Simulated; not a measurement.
# C2H3FOSi: one molecule under many settings, part 2 of 2

Gaussian basis; the settings change from run to run. The steps go on from the part before.

### Step 7. PBE/6-31G*

This run has charge +1, multiplicity 2, density fitting with def2-universal-jkfit, relativity set to scalar.

Input file in.yaml:

```yaml
crystal:
  periodic: [false, false, false]
  atoms:
    - {symbol: O, position_ang: [-1.139424, 1.399304, 0.862383]}
    - {symbol: Si, position_ang: [0.134601, 0.395841, 0.655447]}
    - {symbol: C, position_ang: [0.078242, -1.190602, -0.218256]}
    - {symbol: C, position_ang: [0.721729, -0.243940, -0.907521]}
    - {symbol: F, position_ang: [1.307108, -0.233352, -2.094052]}
    - {symbol: H, position_ang: [-1.828548, 1.378135, 0.195090]}
    - {symbol: H, position_ang: [0.994692, 0.670353, 1.820055]}
    - {symbol: H, position_ang: [-0.176299, -2.232741, -0.368947]}
basis:
  gaussian: {orbitals: "6-31G*", fitting: {mean_field: def2-universal-jkfit}}
total_charge: 1
magnetization: {spin_polarized: true, initial_magnetization: 1}
hamiltonian: {xc: {name: PBE}, pseudopotentials: {relativity: scalar}}
output: {forces: true}
```

The run is started by

```
$ dft run in.yaml --threads 2 --pin off --events-out ev --progress --plain --max-ram 4352MiB
```

What it wrote, cut to the lines that bear on the results:

```text
Functional definition: PBE
  name "PBE"
  cite "Perdew, Burke & Ernzerhof, Phys. Rev. Lett. 77, 3865 (1996) doi:10.1103/PhysRevLett.77.3865"
  parent pbe
[...]
486 factors; integrals over basis functions are off by at most 7.3e-2 eV
[...]
mean field -14760.41270220 eV, -542.4351618389 hartree, gradient 1.0e-5 eV, S^2 0.752450; 5 other end points of the search recorded, 0 dependent functions left out
[...]
reference -14760.41273120 eV, -542.4351629046 hartree; 23, 22 occupied and 62, 63 virtual orbitals, 486 factors
Total energy: -14760.41273120 eV, -542.4351629046 hartree
Relativity: scalar
Atom 0 at    -1.139424     1.399304     0.862383 Å, force     0.576221     0.282433     0.310029 eV/Å
Atom 1 at     0.134601     0.395841     0.655447 Å, force    -0.602194     1.055045     3.784913 eV/Å
Atom 2 at     0.078242    -1.190602    -0.218256 Å, force     1.085000     1.623851    -0.622947 eV/Å
Atom 3 at     0.721729    -0.243940    -0.907521 Å, force     0.277821    -3.765375    -3.847197 eV/Å
Atom 4 at     1.307108    -0.233352    -2.094052 Å, force     0.059104     1.119845     1.053864 eV/Å
Atom 5 at    -1.828548     1.378135     0.195090 Å, force    -1.216470     0.088408    -0.721052 eV/Å
Atom 6 at     0.994692     0.670353     1.820055 Å, force     0.275573     0.098911    -0.083437 eV/Å
Atom 7 at    -0.176299    -2.232741    -0.368947 Å, force    -0.455055    -0.503119     0.125827 eV/Å
Dipole moment:    -0.271365    -0.215047     0.041516 e Å
```

Wall time 2.8 s (2 threads of Arm Neoverse V2, shared host).

Largest force 5.390 eV/Å, ⟨S²⟩ 0.752.

### Step 8. BLYP/pcseg-2

Set apart from the defaults: D4 dispersion, relativity set to scalar.

in.yaml: that of step 7 with these lines changed.

```diff
@@ -12,6 +12,4 @@
 basis:
-  gaussian: {orbitals: "6-31G*", fitting: {mean_field: def2-universal-jkfit}}
-total_charge: 1
-magnetization: {spin_polarized: true, initial_magnetization: 1}
-hamiltonian: {xc: {name: PBE}, pseudopotentials: {relativity: scalar}}
+  gaussian: {orbitals: pcseg-2}
+hamiltonian: {xc: {name: BLYP}, dispersion: d4, pseudopotentials: {relativity: scalar}}
 output: {forces: true}
```

Launched as before.

What it wrote, cut to the lines that bear on the results:

```text
Functional definition: BLYP
  name "BLYP"
  cite "Becke, Phys. Rev. A 38, 3098 (1988) doi:10.1103/PhysRevA.38.3098"
  cite "Lee, Yang & Parr, Phys. Rev. B 37, 785 (1988) doi:10.1103/PhysRevB.37.785"
[...]
1043 factors; their error is unknown
[...]
mean field -14785.10410643 eV, -543.3425542079 hartree, gradient 2.5e-5 eV, S^2 0.000000; 0 other end points of the search recorded, 0 dependent functions left out
[...]
reference -14785.10446332 eV, -543.3425673232 hartree; 23, 23 occupied and 173, 173 virtual orbitals, 1043 factors
Total energy: -14785.45450388 eV, -543.3554310765 hartree
Relativity: scalar
Atom 0 at    -1.139424     1.399304     0.862383 Å, force    -0.132283     0.361801     0.392565 eV/Å
Atom 1 at     0.134601     0.395841     0.655447 Å, force     0.396173     0.028624     0.377303 eV/Å
Atom 2 at     0.078242    -1.190602    -0.218256 Å, force    -0.203026    -0.476660     0.098808 eV/Å
Atom 3 at     0.721729    -0.243940    -0.907521 Å, force    -0.191234     0.165224     0.520904 eV/Å
Atom 4 at     1.307108    -0.233352    -2.094052 Å, force     0.549294     0.026871    -1.100861 eV/Å
Atom 5 at    -1.828548     1.378135     0.195090 Å, force    -0.391937     0.031360    -0.320693 eV/Å
Atom 6 at     0.994692     0.670353     1.820055 Å, force     0.011508     0.008455     0.036632 eV/Å
Atom 7 at    -0.176299    -2.232741    -0.368947 Å, force    -0.038495    -0.145675    -0.004658 eV/Å
Dipole moment:    -0.256195    -0.097457     0.021410 e Å
```

Run time: 3 s. Hardware: 2 threads of Arm Neoverse V2, shared host.

Largest force 1.231 eV/Å, dipole 1.32 D.

### Step 9. RPBE/aug-pcseg-2

Options: multiplicity 3, atoms shaken by 0.03 Å, D4 dispersion, relativity set to scalar.

Input file in.yaml:

```yaml
crystal:
  periodic: [false, false, false]
  atoms:
    - {symbol: O, position_ang: [-1.142506, 1.365223, 0.888602]}
    - {symbol: Si, position_ang: [0.103047, 0.398073, 0.601245]}
    - {symbol: C, position_ang: [0.067185, -1.197996, -0.181942]}
    - {symbol: C, position_ang: [0.729906, -0.246694, -0.866414]}
    - {symbol: F, position_ang: [1.343041, -0.235118, -2.060815]}
    - {symbol: H, position_ang: [-1.810241, 1.404296, 0.187685]}
    - {symbol: H, position_ang: [0.962532, 0.621785, 1.772462]}
    - {symbol: H, position_ang: [-0.218506, -2.202012, -0.410774]}
basis:
  gaussian: {orbitals: aug-pcseg-2}
magnetization: {spin_polarized: true, initial_magnetization: 2}
hamiltonian: {xc: {name: RPBE}, dispersion: d4, pseudopotentials: {relativity: scalar}}
output: {forces: true}
```

Same command.

What it wrote, cut to the lines that bear on the results:

```text
Functional definition: RPBE
  name "RPBE"
  cite "Hammer, Hansen & Nørskov, Phys. Rev. B 59, 7413 (1999) doi:10.1103/PhysRevB.59.7413"
  cite "Perdew, Burke & Ernzerhof, Phys. Rev. Lett. 77, 3865 (1996) doi:10.1103/PhysRevLett.77.3865"
[...]
1311 factors; their error is unknown
[...]
mean field -14780.28300309 eV, -543.1653819281 hartree, gradient 1.6e-5 eV, S^2 2.007819; 6 other end points of the search recorded, 0 dependent functions left out
[...]
reference -14780.28310362 eV, -543.1653856223 hartree; 24, 22 occupied and 279, 281 virtual orbitals, 1311 factors
Total energy: -14780.87219814 eV, -543.1870344468 hartree
Relativity: scalar
Atom 0 at    -1.142506     1.365223     0.888602 Å, force    -1.509229     0.999430     0.151681 eV/Å
Atom 1 at     0.103047     0.398073     0.601245 Å, force     0.253059     0.987976     1.996370 eV/Å
Atom 2 at     0.067185    -1.197996    -0.181942 Å, force    -2.794356    -6.664193     3.456964 eV/Å
Atom 3 at     0.729906    -0.246694    -0.866414 Å, force     3.882355     5.299951    -5.352501 eV/Å
Atom 4 at     1.343041    -0.235118    -2.060815 Å, force     0.478334    -0.228536    -0.224018 eV/Å
Atom 5 at    -1.810241     1.404296     0.187685 Å, force    -0.119214     0.076418     0.034025 eV/Å
Atom 6 at     0.962532     0.621785     1.772462 Å, force     0.502199    -0.041880     0.096014 eV/Å
Atom 7 at    -0.218506    -2.202012    -0.410774 Å, force    -0.693148    -0.429165    -0.158535 eV/Å
Dipole moment:    -0.245659     0.085874    -0.006780 e Å
```

It took 24 s on 2 threads of Arm Neoverse V2, shared host; peak memory 0.82 GiB.

Largest force 8.474 eV/Å, dipole 1.25 D, ⟨S²⟩ 2.008.

### Step 10. r2SCANh/def2-SVPD

Options: charge +1, multiplicity 2, atoms shaken by 0.08 Å, density fitting with cc-pVTZ-jkfit, a grid of angular degree 47.

Input file in.yaml:

```yaml
crystal:
  periodic: [false, false, false]
  atoms:
    - {symbol: O, position_ang: [-1.102957, 1.541568, 0.834097]}
    - {symbol: Si, position_ang: [0.112636, 0.367593, 0.621721]}
    - {symbol: C, position_ang: [0.078689, -1.272878, -0.220204]}
    - {symbol: C, position_ang: [0.575629, -0.214622, -0.923547]}
    - {symbol: F, position_ang: [1.220189, -0.202157, -1.934751]}
    - {symbol: H, position_ang: [-1.667711, 1.446761, 0.174616]}
    - {symbol: H, position_ang: [0.923704, 0.630436, 1.842402]}
    - {symbol: H, position_ang: [-0.256089, -2.180758, -0.366083]}
basis:
  gaussian: {orbitals: def2-SVPD, fitting: {mean_field: cc-pVTZ-jkfit}, final_grid: {core_spheres: 20, valence_spheres: 16, degree: 47}}
total_charge: 1
magnetization: {spin_polarized: true, initial_magnetization: 1}
hamiltonian: {xc: {name: r2SCANh}}
```

Launched as before.

What it wrote, cut to the lines that bear on the results:

```text
Functional definition: r2SCANh
  name "r2SCANh"
  cite "Bursch, Neugebauer, Ehlert & Grimme, J. Chem. Phys. 156, 134105 (2022) doi:10.1063/5.0086040"
  cite "Furness, Kaplan, Ning, Perdew & Sun, J. Phys. Chem. Lett. 11, 8208 (2020) doi:10.1021/acs.jpclett.0c02405"
  cite "Furness, Kaplan, Ning, Perdew & Sun, J. Phys. Chem. Lett. 11, 9248 (2020) doi:10.1021/acs.jpclett.0c03077"
  parent r2scan
[...]
527 factors; integrals over basis functions are off by at most 2.2e-1 eV
[...]
mean field -14740.09610905 eV, -541.6885408114 hartree, gradient 1.8e-5 eV, S^2 0.764480; 3 other end points of the search recorded, 0 dependent functions left out
reference -14740.09612912 eV, -541.6885415493 hartree; 23, 22 occupied and 111, 112 virtual orbitals, 527 factors
Total energy: -14740.09612912 eV, -541.6885415493 hartree
```

Run time: 12 s. Hardware: 2 threads of Arm Neoverse V2, shared host; peak memory 0.32 GiB.

⟨S²⟩ 0.764.

### Step 11. All runs side by side

```
              level  charge  multiplicity  geometry  functions  energy (eV)   time
       MP2/def2-SVP       0             1    shaken         89   -14723.776  1.1 s
revPBE0/aug-pcseg-2       0             1   relaxed        303   -14762.295  9.5 s
    PBE0/def2-TZVPD       0             1    shaken        224   -14755.588  4.9 s
 wPBEh/ANO-RCC-VTZP       0             1    shaken        196   -14774.205   11 s
   PBE/x2c-TZVPPall       0             3   relaxed        208   -14771.595   16 s
         PBE/6-31G*       1             2   relaxed         85   -14760.413  2.8 s
       BLYP/pcseg-2       0             1   relaxed        196   -14785.455    3 s
   RPBE/aug-pcseg-2       0             3    shaken        303   -14780.872   24 s
  r2SCANh/def2-SVPD       1             2    shaken        134   -14740.096   12 s
```

### Step 12. Summary of results

This closing draws on all 2 parts.

| quantity | value |
| --- | --- |
| runs | 9 |
| quickest | MP2/def2-SVP, 1.1 s |
| slowest | RPBE/aug-pcseg-2, 24 s |
| spread of total energies, same state and geometry | 23.2 eV |
| dipole, same state and geometry | 1.32 to 1.37 D |

What this shows: RPBE/aug-pcseg-2 took 20 times as long as MP2/def2-SVP. The jobs differ in tasks and options as well as level. The totals spread over 23 eV; they can't be compared across methods or bases. Some of these runs are scalar-relativistic and others not, which shifts the totals of all-electron atoms past neon by eV; core potentials, where a basis has them, take the core out of the total altogether. At the PBE0-D4/def2-TZVP geometry and in the same state, runs without warnings or point charges leave forces up to 1.23 eV/Å (BLYP/pcseg-2), against 9.6 eV/Å where the atoms were moved.
